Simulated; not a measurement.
**H₈NO₂Si₂Y: one molecule under many settings**

How do the results and run time of H₈NO₂Si₂Y respond when the settings are drawn wide?

The runs use an electronic-structure code, Gaussian basis; the settings change from run to run.

**1. The relaxed structure**

The geometry comes from an earlier relaxation with PBE0-D4 in a triple-zeta def2 set; it is a stationary point, not always the lowest conformer. Y takes a core potential in def2 sets; no spin-orbit term is included.

14 atoms, charge 0, spin multiplicity 1.

Atoms are counted from 1 here; the program's logs count them from 0.

Bond lengths: N1–Y2 2.135 Å, N1–H7 1.013 Å, N1–H8 1.013 Å, Y2–O3 2.059 Å, Y2–O5 2.059 Å, O3–Si4 1.623 Å, Si4–H9 1.491 Å, Si4–H10 1.491 Å, Si4–H11 1.491 Å, O5–Si6 1.623 Å, Si6–H12 1.491 Å, Si6–H13 1.491 Å, Si6–H14 1.491 Å. Angles: Y2–N1–H7 126.9°, Y2–N1–H8 126.9°, H7–N1–H8 106.2°, N1–Y2–O3 117.8°, N1–Y2–O5 117.8°, O3–Y2–O5 124.3°, Y2–O3–Si4 177.8°, O3–Si4–H9 110.9°, O3–Si4–H10 111.0°, O3–Si4–H11 111.1°, H9–Si4–H10 107.9°, H9–Si4–H11 107.9°, H10–Si4–H11 107.8°, Y2–O5–Si6 177.9°, O5–Si6–H12 110.9°, O5–Si6–H13 111.0°, O5–Si6–H14 111.2°, H12–Si6–H13 108.0° and more.

**2. B3LYP5/def2-TZVP**

in.yaml reads:

```yaml
crystal:
  periodic: [false, false, false]
  atoms:
    - {symbol: N, position_ang: [-1.332144, -0.505675, 2.474714]}
    - {symbol: Y, position_ang: [-0.350590, -0.130219, 0.616001]}
    - {symbol: O, position_ang: [0.489392, -1.732211, -0.368413]}
    - {symbol: Si, position_ang: [1.177132, -2.955371, -1.184521]}
    - {symbol: O, position_ang: [-0.282057, 1.813893, -0.060022]}
    - {symbol: Si, position_ang: [-0.194188, 3.328116, -0.638569]}
    - {symbol: H, position_ang: [-1.781729, 0.176545, 3.073812]}
    - {symbol: H, position_ang: [-1.439154, -1.401462, 2.935919]}
    - {symbol: H, position_ang: [0.457545, -3.212742, -2.465023]}
    - {symbol: H, position_ang: [2.599494, -2.647929, -1.510500]}
    - {symbol: H, position_ang: [1.154131, -4.214382, -0.385787]}
    - {symbol: H, position_ang: [-1.434420, 3.683566, -1.386450]}
    - {symbol: H, position_ang: [-0.024771, 4.314230, 0.467079]}
    - {symbol: H, position_ang: [0.961370, 3.483641, -1.568260]}
basis:
  gaussian: {orbitals: def2-TZVP}
hamiltonian: {xc: {name: B3LYP5}}
output: {forces: true}
```

Started as:

```sh
> dft run in.yaml --threads 2 --pin off --events-out ev --progress --plain --max-ram 22528MiB --backend cpu
```

The program printed, shortened:

```text
Functional definition: B3LYP5
  name "B3LYP5"
  cite "Stephens, Devlin, Chabalowski & Frisch, J. Phys. Chem. 98, 11623 (1994) doi:10.1021/j100096a001"
  cite "Becke, Phys. Rev. A 38, 3098 (1988) doi:10.1103/PhysRevA.38.3098"
  cite "Lee, Yang & Parr, Phys. Rev. B 37, 785 (1988) doi:10.1103/PhysRevB.37.785"
  cite "Vosko, Wilk & Nusair, Can. J. Phys. 58, 1200 (1980) doi:10.1139/p80-159"
[...]
1698 factors; their error is unknown
[...]
mean field -22517.15130879 eV, -827.4900479247 hartree, gradient 9.2e-6 eV, S^2 0.000000; 0 other end points of the search recorded, 0 dependent functions left out
[...]
reference -22517.15169787 eV, -827.4900622230 hartree; 35, 35 occupied and 220, 220 virtual orbitals, 1698 factors
Total energy: -22517.15169787 eV, -827.4900622230 hartree
Atom 0 at    -1.332144    -0.505675     2.474714 Å, force    -0.096594    -0.038292     0.182164 eV/Å
Atom 1 at    -0.350590    -0.130219     0.616001 Å, force     0.005423     0.002610    -0.019702 eV/Å
Atom 2 at     0.489392    -1.732211    -0.368413 Å, force     0.040081    -0.085377    -0.045190 eV/Å
Atom 3 at     1.177132    -2.955371    -1.184521 Å, force     0.118000    -0.208019    -0.136868 eV/Å
Atom 4 at    -0.282057     1.813893    -0.060022 Å, force    -0.000735     0.102249    -0.028883 eV/Å
Atom 5 at    -0.194188     3.328116    -0.638569 Å, force     0.018542     0.255015    -0.099349 eV/Å
Atom 6 at    -1.781729     0.176545     3.073812 Å, force    -0.036941     0.045055     0.052617 eV/Å
Atom 7 at    -1.439154    -1.401462     2.935919 Å, force    -0.012554    -0.062543     0.041442 eV/Å
Atom 8 at     0.457545    -3.212742    -2.465023 Å, force     0.032260     0.008495     0.054834 eV/Å
Atom 9 at     2.599494    -2.647929    -1.510500 Å, force    -0.061835    -0.016570     0.012820 eV/Å
Atom 10 at     1.154131    -4.214382    -0.385787 Å, force     0.001660     0.052451    -0.037655 eV/Å
Atom 11 at    -1.434420     3.683566    -1.386450 Å, force     0.054267    -0.011998     0.034201 eV/Å
Atom 12 at    -0.024771     4.314230     0.467079 Å, force    -0.010687    -0.039621    -0.050134 eV/Å
Atom 13 at     0.961370     3.483641    -1.568260 Å, force    -0.050887    -0.003453     0.039704 eV/Å
Dipole moment:    -0.186577    -0.068756     0.322488 e Å
```

It took 9 s on 2 threads of AMD EPYC 7R13, shared host.

Largest force 0.276 eV/Å, dipole 1.82 D.

**3. LC-wPBE/def2-SVP**

This run has charge +1, multiplicity 2, the search for lower states set to light.

Edit in.yaml of step 2 so:

```diff
@@ -18,4 +18,7 @@
 basis:
-  gaussian: {orbitals: def2-TZVP}
-hamiltonian: {xc: {name: B3LYP5}}
+  gaussian: {orbitals: def2-SVP}
+total_charge: 1
+magnetization: {spin_polarized: true, initial_magnetization: 1}
+hamiltonian: {xc: {name: LC-wPBE}}
+scf: {lower_state_search: light}
 output: {forces: true}
```

Launched as before.

The program printed, shortened:

```text
Functional definition: LC-wPBE
  name "LC-wPBE"
  cite "Vydrov & Scuseria, J. Chem. Phys. 125, 234109 (2006) doi:10.1063/1.2409292"
  cite "Heyd & Scuseria, J. Chem. Phys. 120, 7274 (2004) doi:10.1063/1.1668634"
  cite "Ernzerhof & Perdew, J. Chem. Phys. 109, 3313 (1998) doi:10.1063/1.476928"
  cite "Perdew, Burke & Ernzerhof, Phys. Rev. Lett. 77, 3865 (1996) doi:10.1103/PhysRevLett.77.3865"
  parent pbe
[...]
1603 factors; their error is unknown
591 factors; integrals over basis functions are off by at most 3.9e-5 eV
[...]
mean field -22492.60717476 eV, -826.5880676359 hartree, gradient 2.0e-5 eV, S^2 0.752784; 0 other end points of the search recorded, 0 dependent functions left out
[...]
reference -22492.60717478 eV, -826.5880676363 hartree; 35, 34 occupied and 114, 115 virtual orbitals, 1603 factors
Total energy: -22492.60717478 eV, -826.5880676363 hartree
[...]
Atom 4 at    -0.282057     1.813893    -0.060022 Å, force    -0.262769    -2.778022     1.258149 eV/Å
Atom 5 at    -0.194188     3.328116    -0.638569 Å, force     0.188802     2.006812    -0.899395 eV/Å
Atom 6 at    -1.781729     0.176545     3.073812 Å, force    -0.443372     0.601910     0.610201 eV/Å
Atom 7 at    -1.439154    -1.401462     2.935919 Å, force    -0.133661    -0.821084     0.484460 eV/Å
Atom 8 at     0.457545    -3.212742    -2.465023 Å, force    -0.076533     0.101032     0.089730 eV/Å
Atom 9 at     2.599494    -2.647929    -1.510500 Å, force    -0.066310     0.103063     0.093114 eV/Å
Atom 10 at     1.154131    -4.214382    -0.385787 Å, force    -0.080076     0.101110     0.110118 eV/Å
Atom 11 at    -1.434420     3.683566    -1.386450 Å, force    -0.028108    -0.138371     0.074723 eV/Å
Atom 12 at    -0.024771     4.314230     0.467079 Å, force    -0.023394    -0.139485     0.088756 eV/Å
Atom 13 at     0.961370     3.483641    -1.568260 Å, force    -0.014269    -0.134654     0.068211 eV/Å
Dipole moment:    -1.064566    -0.402939     1.967550 e Å
```

Wall time 8.5 s (2 threads of AMD EPYC 7R13, shared host).

Largest force 5.845 eV/Å, ⟨S²⟩ 0.753.

**4. revPBE0/cc-pVTZ-DK**

Set apart from the defaults: unrestricted orbitals, the search for lower states set to light.

Edit in.yaml of step 3 so:

```diff
@@ -18,6 +18,5 @@
 basis:
-  gaussian: {orbitals: def2-SVP}
-total_charge: 1
-magnetization: {spin_polarized: true, initial_magnetization: 1}
-hamiltonian: {xc: {name: LC-wPBE}}
+  gaussian: {orbitals: cc-pVTZ-DK}
+magnetization: {spin_polarized: true, initial_magnetization: 0}
+hamiltonian: {xc: {name: revPBE0}}
 scf: {lower_state_search: light}
```

Started as:

```sh
> dft run in.yaml --threads 2 --pin off --events-out ev --progress --plain --max-ram 22528MiB --backend cuda --devices 0, --max-vram 18GiB
```

The program printed, shortened:

```text
Functional definition: revPBE0
  name "revPBE0"
  cite "Zhang & Yang, Phys. Rev. Lett. 80, 890 (1998) doi:10.1103/PhysRevLett.80.890"
  cite "Adamo & Barone, J. Chem. Phys. 110, 6158 (1999) doi:10.1063/1.478522"
  cite "Perdew, Burke & Ernzerhof, Phys. Rev. Lett. 77, 3865 (1996) doi:10.1103/PhysRevLett.77.3865"
[...]
2235 factors; their error is unknown
[...]
mean field -113615.74594152 eV, -4175.3016518322 hartree, gradient 1.4e-5 eV, S^2 0.000000; 0 other end points of the search recorded, 0 dependent functions left out
[...]
reference -113615.74601901 eV, -4175.3016546799 hartree; 49, 49 occupied and 298, 298 virtual orbitals, 2235 factors
Total energy: -113615.74601901 eV, -4175.3016546799 hartree
Relativity: scalar
Atom 0 at    -1.332144    -0.505675     2.474714 Å, force    -0.008973    -0.004801     0.015726 eV/Å
[...]
Atom 4 at    -0.282057     1.813893    -0.060022 Å, force    -0.020353    -0.369830     0.137170 eV/Å
Atom 5 at    -0.194188     3.328116    -0.638569 Å, force     0.023047     0.294382    -0.116392 eV/Å
Atom 6 at    -1.781729     0.176545     3.073812 Å, force    -0.006836    -0.015214     0.016772 eV/Å
Atom 7 at    -1.439154    -1.401462     2.935919 Å, force    -0.011270     0.009794     0.017144 eV/Å
Atom 8 at     0.457545    -3.212742    -2.465023 Å, force    -0.029590    -0.020051    -0.065564 eV/Å
Atom 9 at     2.599494    -2.647929    -1.510500 Å, force     0.070331     0.006294    -0.021136 eV/Å
Atom 10 at     1.154131    -4.214382    -0.385787 Å, force     0.002190    -0.066918     0.031647 eV/Å
Atom 11 at    -1.434420     3.683566    -1.386450 Å, force    -0.057964     0.027237    -0.036336 eV/Å
Atom 12 at    -0.024771     4.314230     0.467079 Å, force     0.004581     0.056157     0.048170 eV/Å
Atom 13 at     0.961370     3.483641    -1.568260 Å, force     0.054252     0.017323    -0.047720 eV/Å
Dipole moment:    -0.183433    -0.067235     0.315604 e Å
```

Wall time 8 s (1 × H100 (card shared with other runs) with 2 threads of AMD EPYC 7R13, shared host); peak host memory 1.2 GiB.

Largest force 0.396 eV/Å, dipole 1.78 D, ⟨S²⟩ 0.000.

**5. r2SCAN50/def2-TZVPP**

This run has charge +1, multiplicity 2, finite nuclei, D3(BJ) with three-body dispersion, high accuracy.

Edit in.yaml of step 4 so:

```diff
@@ -18,6 +18,6 @@
 basis:
-  gaussian: {orbitals: cc-pVTZ-DK}
-magnetization: {spin_polarized: true, initial_magnetization: 0}
-hamiltonian: {xc: {name: revPBE0}}
-scf: {lower_state_search: light}
-output: {forces: true}
+  gaussian: {orbitals: def2-TZVPP, nuclear_model: gaussian}
+total_charge: 1
+magnetization: {spin_polarized: true, initial_magnetization: 1}
+hamiltonian: {xc: {name: r2SCAN50}, dispersion: d3bjatm}
+accuracy: high
```

Same command.

The program printed, shortened:

```text
Functional definition: r2SCAN50
  name "r2SCAN50"
  cite "Bursch, Neugebauer, Ehlert & Grimme, J. Chem. Phys. 156, 134105 (2022) doi:10.1063/5.0086040"
  cite "Furness, Kaplan, Ning, Perdew & Sun, J. Phys. Chem. Lett. 11, 8208 (2020) doi:10.1021/acs.jpclett.0c02405"
  cite "Furness, Kaplan, Ning, Perdew & Sun, J. Phys. Chem. Lett. 11, 9248 (2020) doi:10.1021/acs.jpclett.0c03077"
  parent r2scan
[...]
6052 factors; integrals over basis functions are off by at most 9.7e-8 eV
[...]
mean field -22506.14190556 eV, -827.0854598184 hartree, gradient 9.1e-8 eV, S^2 0.755578; 0 other end points of the search recorded, 0 dependent functions left out
reference -22506.14190909 eV, -827.0854599481 hartree; 35, 34 occupied and 310, 311 virtual orbitals, 6052 factors
Total energy: -22506.25725362 eV, -827.0896987814 hartree
```

Run time: 25 s. Hardware: 1 × H100 (card shared with other runs) with 2 threads of AMD EPYC 7R13, shared host; peak host memory 1.9 GiB.

⟨S²⟩ 0.756.

(Part 1 of 2 ends here.)
